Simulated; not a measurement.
# SrTiO3: response to strain, part 2 of 2

SrTiO3 is deformed so: equal xx and yy strain of +2 %. What stress and forces result, by LAPW, PAW and all-electron datasets made for the crystal?

DFT PBEsol; a database cell (COD). «Crystal datasets» are all-electron PAW datasets made for this crystal. The steps go on from the part before.

**5. Datasets made for this crystal**

input.yaml

```yaml
crystal:
  lattice:
    - [3.9831, 0.0, 0.0]
    - [0.0, 3.9831, 0.0]
    - [0.0, 0.0, 3.905]
  atoms:
    - { symbol: Sr, position: [0.0, 0.0, 0.0] }
    - { symbol: Ti, position: [0.5, 0.5, 0.5] }
    - { symbol: O, position: [0.0, 0.5, 0.5] }
    - { symbol: O, position: [0.5, 0.0, 0.5] }
    - { symbol: O, position: [0.5, 0.5, 0.0] }
kpoints:
  mp_grid: { grid: [7, 7, 7] }
scf:
  occupations: { method: fermi_dirac, width: 0.05 }
hamiltonian:
  xc: pbesol
  pseudopotentials: { kind: all_electron, datasets: crystal }
output:
  forces: true
  stress: true
  eigenvalues: true
  efg: { contact_densities: true }
```

On the command line:

```bash
dft run input.yaml --threads 2 --pin off --max-ram 8192MiB --backend cpu --events-out ev --progress --plain --runs-dir out
```

Standard output:

```text
hamiltonian.pseudopotentials.datasets: crystal makes datasets for this crystal and solves the spheres of its atoms anew in each pass: cutoff 520.0 eV, the density's 2080.0 eV; for an error of 0.50 meV an atom under PBE, 2.5 meV for the cell; an energy difference from a run of another recipe may be off by several times the error for the cell, under r2SCAN by more, where some 0.1 meV an atom stays at smaller errors; O in spheres of 0.900 Å, 6 of its electrons in bands; Ti in spheres of 1.048 Å, 12 of its electrons in bands; Sr in spheres of 1.376 Å, 10 of its electrons in bands
Sr: output.efg is read without spin–orbit coupling, which moves field gradients at and beside such atoms by some per cent and up to a factor of two; PAW files take it under magnetization.noncollinear and magnetization.spin_orbit
Engine: dft
Pseudopotentials: kind: all_electron
Pseudopotential: Sr, paw, valence charge 10, recommended cutoff 520 eV (normal), Koelling and Harmon's equation, gaussian nucleus
Pseudopotential: Ti, paw, valence charge 12, recommended cutoff 520 eV (normal), Koelling and Harmon's equation, gaussian nucleus
Pseudopotential: O, paw, valence charge 6, recommended cutoff 520 eV (normal), Koelling and Harmon's equation, gaussian nucleus
Functional definition: PBEsol
  exchange = pbesol_x
  correlation = pbesol_c
Crystal: 5 atoms, lattice volume = 61.953 Å³
Basis set: ecut = 520 eV, 1695 PW (Γ), exchange–correlation on 60×60×60 points (8 copies of the dense FFT grid, shifted against one another)
Bands: 25, of which v1, the nominal top of the filled ones, is band 20 counted from 1 (19 counted from 0)
Symmetry: 16 space group operations
Space group: P4/mmm (ITA 123), of the structure as read, at distance tolerance 4.0e-5 Å
k-points: 40 of 343
Non-local potential: Sr, projectors of the file, l = 0: 2, l = 1: 2, l = 2: 2
Non-local potential: Ti, projectors of the file, l = 0: 2, l = 1: 2, l = 2: 2
Non-local potential: O, projectors of the file, l = 0: 1, l = 1: 2
PAW form: soft (Blöchl's): semilocal exchange-correlation on the pseudo side does not see the compensation charge
PAW one-centre angular grid: Sr, 110 points (default); XC on its mesh's 1893 points in the sphere
PAW one-centre angular grid: Ti, 590 points (default); XC on its mesh's 1861 points in the sphere
PAW one-centre angular grid: O, 110 points (default); XC on its mesh's 1909 points in the sphere
Initial density: superposition of atomic densities (neutral atoms: chi_scale 0, normalization atom)
Initial wavefunctions: pseudopotential atomic-orbital guess
Functional: x = pbesol(κ = 0.804, μ = 0.12345679012345678), c = pbesol(β = 0.046)
iter 1 solved again at ethr=5.88e-2 eV; its pass at ethr=1.00e-1 eV (dr2=2.35e1 eV) is discarded
SCF iter   1: F=—  HF=-115814.201297 eV  |F-HF|=—  |Δ(HF+E_count)|=         —  Δρ=1.89e-1  dr2=2.33e1  ethr=5.88e-2  ⟨swp⟩=2.3  Hψ=4941  notcnv=0
preconditioner: auto → Resta (q_TF=auto, 2.536 Å⁻¹)  ε∞=3.3  [insulator: Δε(μ)=5.777 eV  Ē_g=19.092 eV  σ=0.050 eV  W_gap=1.00  n_scr=18 (ndim 8)  ℏωp=29.1 eV  f_vac=0.000  D(μ)=0.00/eV (n_scr^D=0)  ε∞_Penn≈3.3]
SCF iter   2: F=—  HF=-115809.305767 eV  |F-HF|=—  |Δ(HF+E_count)|=    4.90e0  Δρ=9.82e-2  dr2=4.10e0  ethr=5.82e-2  ⟨swp⟩=4.8  Hψ=2812  notcnv=0  defer=1
SCF iter   3: F=—  HF=-115808.709802 eV  |F-HF|=—  |Δ(HF+E_count)|=   5.96e-1  Δρ=3.08e-2  dr2=6.08e-1  ethr=1.03e-2  ⟨swp⟩=3.2  Hψ=2328  notcnv=0  defer=5
SCF iter   4: F=—  HF=-115808.676881 eV  |F-HF|=—  |Δ(HF+E_count)|=   3.29e-2  Δρ=2.82e-2  dr2=5.70e-1  ethr=1.52e-3  ⟨swp⟩=4.2  Hψ=2617  notcnv=0  defer=4
SCF iter   5: F=—  HF=-115808.602487 eV  |F-HF|=—  |Δ(HF+E_count)|=   7.44e-2  Δρ=1.36e-2  dr2=1.40e-1  ethr=1.43e-3  ⟨swp⟩=2.1  Hψ=2380  notcnv=0  defer=7
iter 6 solved again at ethr=1.07e-5 eV; its pass at ethr=3.51e-4 eV (dr2=4.29e-3 eV) is discarded
SCF iter   6: F=—  HF=-115808.583171 eV  |F-HF|=—  |Δ(HF+E_count)|=   1.93e-2  Δρ=2.50e-3  dr2=4.19e-3  ethr=1.07e-5  ⟨swp⟩=2.1  Hψ=6237  notcnv=0  defer=5
SCF iter   7: F=—  HF=-115808.583066 eV  |F-HF|=—  |Δ(HF+E_count)|=   1.05e-4  Δρ=1.98e-3  dr2=2.85e-3  ethr=1.05e-5  ⟨swp⟩=2.1  Hψ=1815  notcnv=0  defer=7
SCF iter   8: F=—  HF=-115808.582662 eV  |F-HF|=—  |Δ(HF+E_count)|=   4.04e-4  Δρ=9.42e-4  dr2=6.56e-4  ethr=7.12e-6  ⟨swp⟩=2.4  Hψ=2293  notcnv=0  defer=6
SCF iter   9: F=—  HF=-115808.582551 eV  |F-HF|=—  |Δ(HF+E_count)|=   1.11e-4  Δρ=2.25e-4  dr2=4.49e-5  ethr=1.64e-6  ⟨swp⟩=2.3  Hψ=1854  notcnv=0  defer=3
SCF iter  10: F=—  HF=-115808.582568 eV  |F-HF|=—  |Δ(HF+E_count)|=   1.70e-5  Δρ=3.89e-5  dr2=8.95e-7  ethr=1.12e-7  ⟨swp⟩=3.1  Hψ=1948  notcnv=0  defer=1
SCF iter  11: F=-115808.582568 eV  HF=-115808.582568 eV  |F-HF|=6.47e-8  |Δ(HF+E_count)|=   3.26e-8  Δρ=1.14e-5  dr2=8.38e-8  ethr=2.24e-9  ⟨swp⟩=3.7  Hψ=2295  notcnv=0
SCF 1 converged in 11 iterations: F = -115808.582565 eV  dr2 = 8.38e-8
  Residual-converged pass: ⟨swp⟩=4.3  Hψ=3012  notcnv=0  max |occ|·‖R‖ = 6.6e-6 eV (tolerance 6.7e-6 eV)  dr2=8.72e-8  dr2_onsite=2.00e-8  max |Δocc| = 3.3e-12
SCF converged after 11 iterations
Free energy (F): -115808.582565 eV
Harris-Foulkes:  -115808.582565 eV  (|F-HF|=6.47e-8)
Internal energy: -115808.582565 eV  (E = F + TS)
E sigma→0 (E₀):  -115808.582565 eV
Past the cutoff: the bands carry plane waves up to 1.75 times it, of which those up to 1.5 times it add -0.000543 eV an atom, each by itself; the spheres take 0.000071 eV an atom off the energy for waves past 1.75 times it
By the cutoff:   a pressure is off by up to 0.005 GPa (1.2 times the spheres' own share and the shells' term, over an atom's volume, and 0.004 GPa: a bound that held against runs at twice the plane waves)
Past the cutoffs: a stress includes 0.0027 GPa for waves and charges beyond them, in addition to the slope of what the spheres take
In the spheres:  the bands' charges fall short by 4.9e-7 e at most (sound up to 1e-3)
Fermi energy:    11.129621 eV
--- Per-component energies (eV) ---
  The terms above E_closure are by the made datasets' own strengths, without shells solved beside the bands.
--- Forces (eV/Å), atoms counted from 1 ---
  atom   1  Sr    -0.00000000    -0.00000000     0.00000000
  atom   2  Ti     0.00000000     0.00000000     0.00000000
  atom   3  O      0.00000000     0.00000000     0.00000000
  atom   4  O      0.00000000     0.00000000     0.00000000
  atom   5  O      0.00000000     0.00000000     0.00000000
  max |Σ_I F_I| component: 3.67e-29 eV/Å
--- Stress (GPa, compression-positive) ---
       -9.607661       0.000000       0.000000
        0.000000      -9.607661       0.000000
        0.000000       0.000000      -5.628492
  P = ⅓ Tr σ = -8.2813 GPa (-82.813 kbar)
--- PAW observables at the nuclei: V_zz in 10²¹ V/m², potentials from the cell's mean, atoms counted from 1 ---
  atom   1  Sr V_zz =    -0.199213   η = 0.0000   by run symmetry: allowed
            electrostatic potential = -5509.888332 V   contact ρ = 400444.864719 e/Å³
  atom   2  Ti V_zz =    -1.900235   η = 0.0000   by run symmetry: allowed
            electrostatic potential = -2526.470584 V   contact ρ = 56692.347696 e/Å³
  atom   3  O  V_zz =    +1.670990   η = 0.3881   by run symmetry: allowed
            electrostatic potential = -624.692247 V   contact ρ = 2144.194167 e/Å³
  atom   4  O  V_zz =    +1.670990   η = 0.3881   by run symmetry: allowed
            electrostatic potential = -624.692247 V   contact ρ = 2144.194167 e/Å³
  atom   5  O  V_zz =    +0.857804   η = 0.0000   by run symmetry: allowed
            electrostatic potential = -624.667291 V   contact ρ = 2144.278855 e/Å³
--- Band table (eV; the first three rows and the last of 40) ---
  k-point 0: bands = ["-46.0472", "-22.4515", "-22.4101", "-22.3934", "-22.3934", "-6.9640", "-6.0261", "-5.9436", "-4.4688", "-4.4688", "-4.4437", "7.4029", "7.4029", "7.5026", "9.1060", "9.1060", "9.1752", "9.8753", "9.8753", "9.8899", "11.9877", "12.0197"]
  k-point 1: bands = ["-46.0469", "-22.4798", "-22.3929", "-22.3929", "-22.3910", "-6.9500", "-6.0481", "-5.9358", "-4.4599", "-4.4599", "-4.3164", "7.2125", "7.3945", "7.3945", "8.8314", "8.8314", "8.9955", "9.3125", "9.7542", "9.7542", "12.0187", "12.4744"]
  k-point 2: bands = ["-46.0463", "-22.5229", "-22.3916", "-22.3916", "-22.3684", "-7.0035", "-5.9519", "-5.9183", "-4.4396", "-4.4396", "-4.0787", "6.5326", "7.3914", "7.3914", "8.2957", "8.2957", "8.4142", "8.6370", "9.6013", "9.6013", "12.0904", "13.3046"]
  k-point 39: bands = ["-46.0437", "-22.4740", "-22.4426", "-22.4414", "-22.4002", "-5.8724", "-5.7414", "-5.7138", "-4.6575", "-4.6325", "-4.5350", "5.7577", "6.2171", "6.3765", "6.5121", "6.5926", "6.7242", "10.0844", "10.1209", "10.1913", "14.3353", "14.4331"]
```

Run time: 17 s. Hardware: 2 threads of Arm Neoverse V1, shared host; peak memory 0.83 GiB.

Read from it: pressure -8.28 GPa; gap on the k mesh 1.80 eV (an odd mesh misses the zone boundary); Vzz Sr1 -0.20 (η = 0.00), Ti2 -1.90 (η = 0.00), O3 1.67 (η = 0.39), O5 0.86 (η = 0.00) (10²¹ V/m²).

**6. Stress and forces compared**

Stress (GPa, compression positive):

| method | xx | yy | zz | yz | xz | xy |
| --- | --- | --- | --- | --- | --- | --- |
| LAPW | -9.61 | -9.61 | -5.63 | 0.00 | 0.00 | 0.00 |
| PAW | -9.61 | -9.61 | -5.61 | 0.00 | 0.00 | 0.00 |
| crystal datasets | -9.61 | -9.61 | -5.63 | 0.00 | 0.00 | 0.00 |

```
          method  pressure (GPa)  gap on the k mesh (eV)  Vzz Sr1 (10²¹ V/m²)  Vzz Ti2 (10²¹ V/m²)  Vzz O3 (10²¹ V/m²)  SCF cycles, all passes
            LAPW           -8.28                    1.80                    –                    –                   –                      12
             PAW           -8.28                    1.80                -0.20                -1.92                1.75                       6
crystal datasets           -8.28                    1.80                -0.20                -1.90                1.67                      11
```

**7. Results**

The summary covers parts 1 to 2.

| quantity | value |
| --- | --- |
| pressure | LAPW -8.28, PAW -8.28, crystal datasets -8.28 GPa |
| largest shear or deviatoric stress (LAPW) | 2.65 GPa |

**Reading.** The largest part of the stress beyond the pressure is 2.65 GPa in size, in the zz component; the atoms are carried along and not relaxed. No run of the undeformed cell stands beside it, so the pressure holds what the given cell had before the change. PAW: stress within 0.01 GPa of LAPW. Crystal datasets: stress within 0.01 GPa of LAPW.
